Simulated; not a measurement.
# TiNCl: the band gap up the ladder of functionals, part 3 of 4

Plane waves, PAW; the cell is fixed at the r2SCAN+rVV10 geometry. Earlier steps stand in the parts before.

### Step 5. PBE0 at the same geometry

input.yaml

```yaml
crystal:
  lattice:
    - [3.2540609302, 0.0, 0.0]
    - [0.0, 3.9218757975, 0.0]
    - [0.0, 0.0, 7.8004862295]
  atoms:
    - { symbol: Ti, position: [0.0, 0.5, 0.0991028703] }
    - { symbol: Ti, position: [0.5, 0.0, 0.9008971297] }
    - { symbol: "N", position: [0.5, 0.5, 0.952118785] }
    - { symbol: "N", position: [0.0, 0.0, 0.047881215] }
    - { symbol: Cl, position: [0.5, 0.5, 0.3335433595] }
    - { symbol: Cl, position: [0.0, 0.0, 0.6664566405] }
kpoints:
  mp_grid: { grid: [4, 4, 2] }
  band_path:
    path:
      - [0.0, 0.0, 0.0]
      - [0.5, 0.0, 0.0]
      - [0.5, 0.5, 0.0]
      - [0.0, 0.5, 0.0]
      - [0.0, 0.0, 0.5]
      - [0.5, 0.0, 0.5]
      - [0.5, 0.5, 0.5]
      - [0.0, 0.5, 0.5]
    npoints: 1
hamiltonian:
  xc: pbe0
scf:
  occupations: { method: fixed }
  n_extra_bands: 5
output:
  forces: true
  stress: true
  eigenvalues: true
```

Run with:

```
$ dft run input.yaml --threads 4 --pin off --max-ram 9216MiB --backend cpu --events-out ev --progress --plain --runs-dir out
```

The log of the run:

```text
Warning: output.stress: scf.convergence.dr2_threshold = 1e-7 eV (the SCF's general default) is looser than the 6e-10 eV advised for a printed stress (1e-10 eV for each atom of the cell: 6). What an SCF threshold leaves in a stress goes as its square root, and in the free energy as the threshold itself, and one threshold admits the most on a small cell: of the crystals measured, under no hybrid functional and no lock of the moments, on runs that ended without the residual-converged pass, on stresses that held no estimate of that error, the worst erred by over 100 MPa in a component at 1e-7 eV an atom and by under 5 at 1e-10. Set scf.convergence.dr2_threshold to 6e-10 eV or tighter. The threshold is an SCF's pass mark: one that does not reach it within its budget of iterations ends unconverged, or closes short of it on a stop that the run arms, and scf.convergence.dr2_threshold's page says what that costs each kind of run
Warning: output.stress: scf.exx.energy_threshold = 1e-6 eV is looser than the 6e-8 eV advised for a stress under a hybrid functional (1e-8 eV for each atom of the cell: 6). Every SCF of the exchange loop can meet its threshold on dr2 while the loop round them stops early: no threshold on dr2 bounds what that leaves in the stress. Set scf.exx.energy_threshold to 6e-8 eV or tighter. The threshold is the loop's pass mark: a loop that does not reach it within its budget of cycles ends unconverged, and scf.exx.energy_threshold's page has the law
Warning: RAYON_NUM_THREADS=4 ignored (pool sized by the plan → 4); use --threads N
scf.n_extra_bands = 5 over 24 filled bands (N_el = 48.0): the run solves 29 bands
Engine: dft, aarch64-unknown-linux-gnu
Pseudopotentials: kind: paw
Pseudopotential: Ti, paw, valence charge 12, recommended cutoff 420 eV (normal), Ti.paw
Pseudopotential: N, paw, valence charge 5, recommended cutoff 420 eV (normal), N.paw
Pseudopotential: Cl, paw, valence charge 7, recommended cutoff 420 eV (normal), Cl.paw
Functional definition: PBE0
  parameter a = 0.25
  parameter kappa = 0.804
  parameter beta = 0.06672455060314922
  exchange = (1 - a)*pbe_x(kappa = kappa, mu = beta*pi^2/3) + a*exact_x
  correlation = pbe_c(beta = beta)
davidson cushion auto → on  (no smearing: the cushion is to keep the highest requested band from converging to the state above it; pin scf.eigensolver.cushion to override)
Crystal: 6 atoms, lattice volume = 99.550 Å³
Basis set: ecut = 420 eV, 1977 PW (Γ), exchange–correlation on 48×54×108 points (8 copies of the dense FFT grid, shifted against one another)
Bands: 29, of which v1, the nominal top of the filled ones, is band 24 counted from 1 (23 counted from 0)
Symmetry: 8 space group operations
Space group: Pmmn (ITA 59), of the structure as read, at distance tolerance 4.6e-5 Å
k-points: 18 of 32
Non-local potential: Ti, projectors of the file, l = 0: 3, l = 1: 2, l = 2: 3, l = 3: 1
Non-local potential: N, projectors of the file, l = 0: 2, l = 1: 2, l = 2: 1
Non-local potential: Cl, projectors of the file, l = 0: 2, l = 1: 2, l = 2: 2
PAW form: soft (Blöchl's): semilocal exchange-correlation on the pseudo side does not see the compensation charge
PAW frozen core: Ti, regenerated for the run's functional, and the local potential with it (the file was generated under x = pbe(κ = 0.804, μ = 0.2195149727645171), c = pbe(β = 0.06672455060314922))
PAW frozen core: N, regenerated for the run's functional, and the local potential with it (the file was generated under x = pbe(κ = 0.804, μ = 0.2195149727645171), c = pbe(β = 0.06672455060314922))
PAW frozen core: Cl, regenerated for the run's functional, and the local potential with it (the file was generated under x = pbe(κ = 0.804, μ = 0.2195149727645171), c = pbe(β = 0.06672455060314922))
PAW one-centre angular grid: Ti, 590 points (default); XC on 64 Gauss nodes
PAW one-centre angular grid: N, 110 points (default); XC on 64 Gauss nodes
PAW one-centre angular grid: Cl, 110 points (default); XC on 64 Gauss nodes
Initial density: superposition of atomic densities (neutral atoms: chi_scale 0, normalization atom), corrected by the library's trained network
Initial wavefunctions: pseudopotential atomic-orbital guess
Functional: x = pbe(κ = 0.804, μ = 0.2195149727645171), c = pbe(β = 0.06672455060314922), warm-up for x = 0.75 pbe(κ = 0.804, μ = 0.2195149727645171) + 0.25 exact, c = pbe(β = 0.06672455060314922)
SCF iter   1: F=—  HF=-7935.570191 eV  |F-HF|=—  |Δ(HF+E_count)|=         —  Δρ=4.36e-3  dr2=1.81e-2  ethr=1.77e-3  ⟨swp⟩=5.3  Hψ=2223  notcnv=0
preconditioner: auto → none  [insulator: Δε(μ)=0.666 eV  Ē_g=7.939 eV  n_scr=20 (ndim 8)  ℏωp=21.1 eV  f_vac=0.100]
SCF iter   2: F=—  HF=-7935.579718 eV  |F-HF|=—  |Δ(HF+E_count)|=   9.53e-3  Δρ=6.14e-3  dr2=4.36e-2  ethr=3.78e-5  ⟨swp⟩=4.9  Hψ=1853  notcnv=0
iter 3 solved again at ethr=1.62e-6 eV; its pass at ethr=3.78e-5 eV (dr2=7.80e-4 eV) is discarded
SCF iter   3: F=—  HF=-7935.572544 eV  |F-HF|=—  |Δ(HF+E_count)|=   7.17e-3  Δρ=1.25e-3  dr2=7.90e-4  ethr=1.62e-6  ⟨swp⟩=3.2  Hψ=2603  notcnv=0
SCF iter   4: F=—  HF=-7935.573024 eV  |F-HF|=—  |Δ(HF+E_count)|=   4.80e-4  Δρ=7.08e-4  dr2=9.71e-4  ethr=1.62e-6  ⟨swp⟩=4.1  Hψ=1512  notcnv=0
SCF iter   5: F=—  HF=-7935.572923 eV  |F-HF|=—  |Δ(HF+E_count)|=   1.01e-4  Δρ=1.98e-4  dr2=1.20e-4  ethr=1.62e-6  ⟨swp⟩=3.9  Hψ=1379  notcnv=0
SCF iter   6: F=-7935.572894 eV  HF=-7935.572902 eV  |F-HF|=7.34e-6  |Δ(HF+E_count)|=   2.13e-5  Δρ=9.25e-5  dr2=1.11e-5  ethr=2.49e-7  ⟨swp⟩=3.0  Hψ=1216  notcnv=0
SCF 1 stopped early in 6 iterations: F = -7935.572894 eV  dr2 = 1.11e-5
Initial density: handed on by an earlier stage of this run
Initial wavefunctions: those handed on with the density
Functional: x = 0.75 pbe(κ = 0.804, μ = 0.2195149727645171) + 0.25 exact, c = pbe(β = 0.06672455060314922)
Frozen-core exchange: fock
SCF iter   1: F=—  HF=-7937.201101 eV  |F-HF|=—  |Δ(HF+E_count)|=         —  Δρ=2.27e-2  dr2=7.67e-1  ethr=2.30e-7  ⟨swp⟩=9.4  Hψ=3506  notcnv=0
preconditioner: auto → none  [insulator: Δε(μ)=2.812 eV  Ē_g=11.174 eV  n_scr=20 (ndim 8)  ℏωp=21.1 eV  f_vac=0.098]
SCF iter   2: F=—  HF=-7937.105464 eV  |F-HF|=—  |Δ(HF+E_count)|=   9.56e-2  Δρ=1.98e-2  dr2=5.31e-1  ethr=2.30e-7  ⟨swp⟩=8.1  Hψ=3323  notcnv=0
SCF iter   3: F=—  HF=-7936.993449 eV  |F-HF|=—  |Δ(HF+E_count)|=   1.12e-1  Δρ=2.98e-3  dr2=1.55e-2  ethr=2.30e-7  ⟨swp⟩=7.7  Hψ=2962  notcnv=0
SCF iter   4: F=—  HF=-7937.048676 eV  |F-HF|=—  |Δ(HF+E_count)|=   5.52e-2  Δρ=3.54e-3  dr2=1.78e-2  ethr=2.30e-7  ⟨swp⟩=6.3  Hψ=2437  notcnv=0
SCF iter   5: F=—  HF=-7937.044090 eV  |F-HF|=—  |Δ(HF+E_count)|=   4.59e-3  Δρ=6.91e-4  dr2=5.64e-4  ethr=2.30e-7  ⟨swp⟩=5.7  Hψ=2307  notcnv=0
SCF iter   6: F=—  HF=-7937.045975 eV  |F-HF|=—  |Δ(HF+E_count)|=   1.88e-3  Δρ=5.60e-4  dr2=3.36e-4  ethr=2.30e-7  ⟨swp⟩=4.9  Hψ=1901  notcnv=0
SCF iter   7: F=—  HF=-7937.045888 eV  |F-HF|=—  |Δ(HF+E_count)|=   8.69e-5  Δρ=1.06e-4  dr2=3.49e-5  ethr=2.30e-7  ⟨swp⟩=3.0  Hψ=1414  notcnv=0
SCF iter   8: F=—  HF=-7937.046060 eV  |F-HF|=—  |Δ(HF+E_count)|=   1.71e-4  Δρ=1.67e-4  dr2=3.53e-5  ethr=1.86e-8  ⟨swp⟩=5.4  Hψ=1843  notcnv=0
SCF iter   9: F=-7937.046050 eV  HF=-7937.046051 eV  |F-HF|=6.54e-7  |Δ(HF+E_count)|=   8.73e-6  Δρ=3.20e-5  dr2=2.05e-6  ethr=1.86e-8  ⟨swp⟩=3.8  Hψ=1517  notcnv=0
SCF 2 stopped early in 9 iterations: F = -7937.046050 eV  dr2 = 2.05e-6
  Residual-converged pass: ⟨swp⟩=4.0  Hψ=1595  notcnv=0  max |occ|·‖R‖ = 6.6e-6 eV (tolerance 6.7e-6 eV)  dr2=2.05e-6  dr2_onsite=1.42e-7  max |Δocc| = 0.0e0
hybrid outer 1: dexx = +6.912e-2 eV, tail = 1.54e-4 eV
Frozen-core exchange: fock
SCF iter   1: F=—  HF=-7937.045343 eV  |F-HF|=—  |Δ(HF+E_count)|=         —  Δρ=1.22e-4  dr2=1.20e-5  ethr=1.60e-6  ⟨swp⟩=3.9  Hψ=1372  notcnv=0
preconditioner: auto → none  [insulator: Δε(μ)=2.313 eV  Ē_g=10.574 eV  n_scr=20 (ndim 8)  ℏωp=21.1 eV  f_vac=0.101]
SCF iter   2: F=—  HF=-7937.045341 eV  |F-HF|=—  |Δ(HF+E_count)|=   2.23e-6  Δρ=2.79e-5  dr2=1.46e-6  ethr=2.24e-8  ⟨swp⟩=4.4  Hψ=1660  notcnv=0
SCF iter   3: F=—  HF=-7937.045346 eV  |F-HF|=—  |Δ(HF+E_count)|=   5.18e-6  Δρ=1.33e-5  dr2=1.44e-7  ethr=7.22e-10  ⟨swp⟩=6.0  Hψ=1948  notcnv=0  defer=1
SCF iter   4: F=—  HF=-7937.045347 eV  |F-HF|=—  |Δ(HF+E_count)|=   3.57e-7  Δρ=4.88e-6  dr2=1.76e-8  ethr=1.65e-10  ⟨swp⟩=6.2  Hψ=1653  notcnv=0  defer=8
SCF iter   5: F=—  HF=-7937.045347 eV  |F-HF|=—  |Δ(HF+E_count)|=   4.35e-8  Δρ=2.26e-6  dr2=3.98e-9  ethr=1.98e-11  ⟨swp⟩=6.4  Hψ=1713  notcnv=0  defer=8
SCF iter   6: F=—  HF=-7937.045347 eV  |F-HF|=—  |Δ(HF+E_count)|=   1.06e-9  Δρ=5.43e-7  dr2=1.07e-9  ethr=6.10e-12  ⟨swp⟩=3.1  Hψ=1269  notcnv=0
SCF iter   7: F=-7937.045347 eV  HF=-7937.045347 eV  |F-HF|=2.06e-10  |Δ(HF+E_count)|=   6.10e-9  Δρ=6.06e-7  dr2=4.72e-10  ethr=1.31e-12 (applied; sched 1.00e-12)  ⟨swp⟩=7.2  Hψ=1747  notcnv=0
SCF 3 converged in 7 iterations: F = -7937.045347 eV  dr2 = 4.72e-10
  Residual-converged pass: ⟨swp⟩=2.2  Hψ=1052  notcnv=0  max |occ|·‖R‖ = 6.4e-7 eV (tolerance 6.6e-7 eV)  dr2=4.72e-10  dr2_onsite=2.49e-11  max |Δocc| = 0.0e0
hybrid outer 2: dexx = +7.862e-6 eV, tail = 7.58e-8 eV, Δε = 2.98e-3 eV (about 7.45e-5 eV left of the loop's levels), ΔF = 1.71e-2 eV/Å (tail 1.88e-3)
Frozen-core exchange: fock
SCF iter   1: F=—  HF=-7937.045347 eV  |F-HF|=—  |Δ(HF+E_count)|=         —  Δρ=3.63e-6  dr2=2.05e-8  ethr=7.89e-10  ⟨swp⟩=5.7  Hψ=1382  notcnv=0
preconditioner: auto → none  [insulator: Δε(μ)=2.311 eV  Ē_g=10.572 eV  n_scr=20 (ndim 8)  ℏωp=21.1 eV  f_vac=0.101]
SCF iter   2: F=—  HF=-7937.045347 eV  |F-HF|=—  |Δ(HF+E_count)|=   3.64e-9  Δρ=6.06e-7  dr2=2.12e-9  ethr=3.30e-11  ⟨swp⟩=3.4  Hψ=1417  notcnv=0
SCF iter   3: F=-7937.045347 eV  HF=-7937.045347 eV  |F-HF|=5.62e-10  |Δ(HF+E_count)|=   7.58e-9  Δρ=7.11e-7  dr2=7.09e-10  ethr=1.42e-12 (applied; sched 1.00e-12)  ⟨swp⟩=6.8  Hψ=1936  notcnv=0
SCF 4 converged in 3 iterations: F = -7937.045347 eV  dr2 = 7.09e-10
  Residual-converged pass: ⟨swp⟩=2.0  Hψ=1034  notcnv=0  max |occ|·‖R‖ = 6.3e-7 eV (tolerance 6.6e-7 eV)  dr2=7.08e-10  dr2_onsite=4.00e-11  max |Δocc| = 0.0e0
hybrid outer 3: dexx = +1.074e-8 eV, tail = 1.56e-9 eV, Δε = 1.16e-4 eV (about 1.77e-5 eV left of the loop's levels), ΔF = 1.24e-4 eV/Å (tail 1.66e-4)
NSCF: frozen V_eff on 8 k-points
hybrid SCF converged: 3 outer / 19 inner (+6 warm-up), last move |dexx| = 1.07e-8 eV, tail = 1.56e-9 eV
Stability not checked: this state was not tested for a lower state beside it, because the functional holds exact exchange (a hybrid, or Hartree-Fock), whose exchange loop this test does not read (fock_operator; see scf.lower_state_search)
Free energy (F): -7937.045347 eV
Frozen-core exchange: fock
Harris-Foulkes:  -7937.045347 eV  (|F-HF|=5.62e-10)
Internal energy: -7937.045347 eV  (E = F + TS)
E sigma→0 (E₀):  -7937.045347 eV
Fermi energy:    5.719948 eV
--- Per-component energies (eV) ---
  E_band       = -624.903012
  E_kinetic    = 1129.963736
  E_local      = -4929.475976  (includes V_loc(G=0)·N_el)
  E_nonlocal   = 148.779046
  E_hartree    = 2071.660154
  E_xc         = -411.708485
  E_vxc        = -498.574367  (∫ρ·V_xc dr)
  E_exx        = -156.806694  (= α·E_x^exact, valence–valence)
  E_paw        = -3627.612553  (= ΣΔE_a)
  E_vpaw       = -305.304143  (= ΣTr[D̂ρ^β])
  E_aug_tail   = 0.000680  (compensation charges beyond the density's cutoff)
  E_ewald      = -2161.258544
  E_core_change = -0.586711  (= ΣΔE_core)
  E_smearing   = -0.000000  (= −TS)
  E_closure    = -0.000000  (closes the sum)
  Σ components = -7937.045347   (vs F -7937.045347, Δ=0.00e0)
--- Forces (eV/Å), atoms counted from 1 ---
  atom   1  Ti     0.00000000     0.00000000    -0.18687257
  atom   2  Ti     0.00000000     0.00000000     0.18687257
  atom   3  N      0.00000000     0.00000000     0.10873976
  atom   4  N      0.00000000     0.00000000    -0.10873976
  atom   5  Cl     0.00000000     0.00000000    -0.16276222
  atom   6  Cl     0.00000000     0.00000000     0.16276222
  max |Σ_I F_I| component: 0.00e0 eV/Å
--- Stress (GPa, compression-positive) ---
       -0.708982       0.000000       0.000000
        0.000000      -0.594970       0.000000
        0.000000       0.000000      -0.082493
  P = ⅓ Tr σ = -0.4621 GPa (-4.621 kbar)
--- Band table (eV; the first three rows and the last of 18) ---
  k-point 0: bands = ["-56.3196", "-56.2421", "-31.0295", "-31.0243", "-30.8879", "-30.8589", "-30.7453", "-30.7140", "-11.4075", "-10.6199", "-10.1879", "-9.2234", "0.0969", "0.5814", "0.8576", "1.0404", "2.3656", "2.6137", "2.7816", "3.1442", "3.5124", "3.7236", "4.7420", "5.7195", "8.0312", "9.3333", "9.8481", "9.9554", "10.1153"]
  k-point 1: bands = ["-56.3196", "-56.2421", "-31.0295", "-31.0244", "-30.8880", "-30.8590", "-30.7453", "-30.7140", "-11.2851", "-10.9035", "-10.0134", "-9.2291", "-0.2167", "0.5819", "1.0480", "1.3895", "2.2934", "2.7218", "2.8609", "3.1407", "3.2164", "3.7059", "4.5941", "5.7199", "8.0315", "9.3253", "9.7426", "9.9393", "10.1148"]
  k-point 2: bands = ["-56.3078", "-56.2530", "-31.0746", "-31.0577", "-30.8605", "-30.8105", "-30.7514", "-30.7374", "-11.1394", "-10.6280", "-9.9080", "-9.0804", "-0.3485", "0.6594", "0.7268", "1.0663", "1.9905", "2.4072", "2.5917", "2.7229", "3.5830", "3.5937", "3.9511", "4.1833", "9.0667", "9.3450", "9.4187", "9.7821", "10.1200"]
  k-point 17: bands = ["-56.2659", "-56.2659", "-31.1439", "-31.1439", "-30.9116", "-30.9116", "-30.7619", "-30.7619", "-10.1766", "-10.1766", "-8.9728", "-8.9728", "-0.6538", "-0.6538", "0.8216", "0.8216", "1.8909", "1.8909", "1.9918", "1.9918", "3.0339", "3.0339", "3.3137", "3.3137", "9.6384", "9.6384", "9.7585", "9.7585", "10.8054"]
```

Run time: 41 s. Hardware: 4 threads of Arm Neoverse V2, shared host; peak memory 1.6 GiB.

Levels at the named points, in eV from the top of band v (v: the last filled band by count, c: the next):

```csv
point,v−1,v,c,c+1
Γ,-0.98,0.00,2.31,3.61
X,-1.45,-1.45,3.86,3.86
S,-2.58,-2.58,3.88,3.88
Y,-1.94,-1.94,3.34,3.34
Z,-1.13,0.00,2.31,3.61
U,-1.47,-1.47,3.81,3.81
```

Gap with PBE0: 2.31 eV, valence top at Z, conduction bottom at Γ. Least direct gap: 2.31 eV.

### Step 6. Single point with LDA

Edit input.yaml of step 5 so:

```diff
@@ -13,3 +13,3 @@
 kpoints:
-  mp_grid: { grid: [4, 4, 2] }
+  mp_grid: { grid: [8, 6, 4] }
   band_path:
@@ -26,3 +26,3 @@
 hamiltonian:
-  xc: pbe0
+  xc: lda
 scf:
```

Run with:

```
$ dft run input.yaml --threads 4 --pin off --max-ram 9216MiB --backend cpu --events-out ev --progress --plain --runs-dir out
```

The log of the run, cut to the lines that bear on the results:

```text
Warning: RAYON_NUM_THREADS=4 ignored (pool sized by the plan → 4); use --threads N
scf.n_extra_bands = 5 over 24 filled bands (N_el = 48.0): the run solves 29 bands
[...]
Pseudopotentials: kind: paw
Pseudopotential: Ti, paw, valence charge 12, recommended cutoff 420 eV (normal), Ti.paw
Pseudopotential: N, paw, valence charge 5, recommended cutoff 420 eV (normal), N.paw
Pseudopotential: Cl, paw, valence charge 7, recommended cutoff 420 eV (normal), Cl.paw
[...]
  atom   3  N      0.00000000     0.00000000     0.18350733
  atom   4  N      0.00000000     0.00000000    -0.18350733
  atom   5  Cl     0.00000000     0.00000000    -0.32637793
  atom   6  Cl     0.00000000     0.00000000     0.32637793
[...]
--- Stress (GPa, compression-positive) ---
       -5.446232       0.000000       0.000000
        0.000000      -4.528282       0.000000
        0.000000       0.000000      -4.301765
  P = ⅓ Tr σ = -4.7588 GPa (-47.588 kbar)
--- Band table (eV; the first three rows and the last of 60) ---
[...]
```

It took 3.1 s on 4 threads of Arm Neoverse V2, shared host; peak memory 0.46 GiB.

Band energies at the special points (eV, zero at the top of v, the last band that the electrons fill by count):

```csv
point,v−1,v,c,c+1
Γ,-0.80,0.00,0.52,1.72
X,-1.26,-1.26,1.96,1.96
S,-2.19,-2.19,1.92,1.92
Y,-1.63,-1.63,1.44,1.44
Z,-0.95,0.00,0.52,1.72
U,-1.29,-1.29,1.90,1.90
```

LDA gives a direct gap of 0.52 eV at Γ.

### Step 7. G0W0 on PBE

input.yaml

```yaml
crystal:
  lattice:
    - [3.2540609302, 0.0, 0.0]
    - [0.0, 3.9218757975, 0.0]
    - [0.0, 0.0, 7.8004862295]
  atoms:
    - { symbol: Ti, position: [0.0, 0.5, 0.0991028703] }
    - { symbol: Ti, position: [0.5, 0.0, 0.9008971297] }
    - { symbol: "N", position: [0.5, 0.5, 0.952118785] }
    - { symbol: "N", position: [0.0, 0.0, 0.047881215] }
    - { symbol: Cl, position: [0.5, 0.5, 0.3335433595] }
    - { symbol: Cl, position: [0.0, 0.0, 0.6664566405] }
kpoints:
  mp_grid: { grid: [4, 4, 2] }
hamiltonian:
  xc: pbe
scf:
  occupations: { method: fixed }
gw:
  n_empty_bands: 297
  ecut_chi: 120
  qp_bands: [v2, c2]
  qp_kpoints: band_edges
  screening: { model: contour_deformation }
```

Run with:

```
$ dft run input.yaml --threads 4 --pin off --max-ram 9216MiB --backend cpu --events-out ev --progress --plain --runs-dir out
```

The log of the run, cut to the lines that bear on the results:

```text
Warning: RAYON_NUM_THREADS=4 ignored (pool sized by the plan → 4); use --threads N
[...]
Pseudopotentials: kind: paw
Pseudopotential: Ti, paw, valence charge 12, recommended cutoff 420 eV (normal), Ti.paw
Pseudopotential: N, paw, valence charge 5, recommended cutoff 420 eV (normal), N.paw
Pseudopotential: Cl, paw, valence charge 7, recommended cutoff 420 eV (normal), Cl.paw
Functional definition: PBE
[...]
Crystal: 6 atoms, lattice volume = 99.550 Å³
[...]
    14    25      8.3149   -13.4001    -6.4010   -21.0222  0.6303     9.1963     9.5360  root ?
    14    26      8.3149   -13.4001    -6.4010   -21.0222  0.6303     9.1963     9.5360  root ?
    15    23      5.4489   -20.9715     2.7610   -18.1821  0.6447     5.4205     5.4205  root
    15    24      5.4489   -20.9715     2.7610   -18.1821  0.6447     5.4205     5.4205  root
    15    25      8.3092   -13.3866    -6.3946   -21.0040  0.6309     9.1926     9.5320  root ?
    15    26      8.3092   -13.3866    -6.3946   -21.0040  0.6309     9.1926     9.5320  root ?
```

It took 2.3 min on 4 threads of Arm Neoverse V2, shared host; peak memory 1.1 GiB.

The quasiparticle solution at a band edge is in doubt, so no gap is taken from this run.

### Step 8. One-shot GW from PBE

Edit input.yaml of step 7 so:

```diff
@@ -19,4 +19,4 @@
 gw:
-  n_empty_bands: 297
-  ecut_chi: 120
+  n_empty_bands: 545
+  ecut_chi: 180
   qp_bands: [v2, c2]
```

Run with:

```
$ dft run input.yaml --threads 4 --pin off --max-ram 9216MiB --backend cpu --events-out ev --progress --plain --runs-dir out
```

The log of the run, cut to the lines that bear on the results:

```text
Warning: RAYON_NUM_THREADS=4 ignored (pool sized by the plan → 4); use --threads N
[...]
Pseudopotentials: kind: paw
Pseudopotential: Ti, paw, valence charge 12, recommended cutoff 420 eV (normal), Ti.paw
Pseudopotential: N, paw, valence charge 5, recommended cutoff 420 eV (normal), N.paw
Pseudopotential: Cl, paw, valence charge 7, recommended cutoff 420 eV (normal), Cl.paw
Functional definition: PBE
[...]
Crystal: 6 atoms, lattice volume = 99.550 Å³
[...]
    14    25      8.3149   -13.4001    -6.9736   -21.0222  0.6279     9.0384     8.9634  root ?
    14    26      8.3149   -13.4001    -6.9736   -21.0222  0.6279     9.0384     8.9634  root ?
    15    23      5.4489   -20.9715     2.5945   -18.1821  0.6422     5.2475     5.2540  root
    15    24      5.4489   -20.9715     2.5945   -18.1821  0.6422     5.2475     5.2540  root
    15    25      8.3092   -13.3866    -7.0685   -21.0040  0.6285     9.0351     8.8581  root ?
    15    26      8.3092   -13.3866    -7.0685   -21.0040  0.6285     9.0351     8.8581  root ?
```

Wall time 11 min (4 threads of Arm Neoverse V2, shared host); peak memory 1.9 GiB.

The quasiparticle solution at a band edge is in doubt, so no gap is taken from this run.

[end of part 3 of 4]
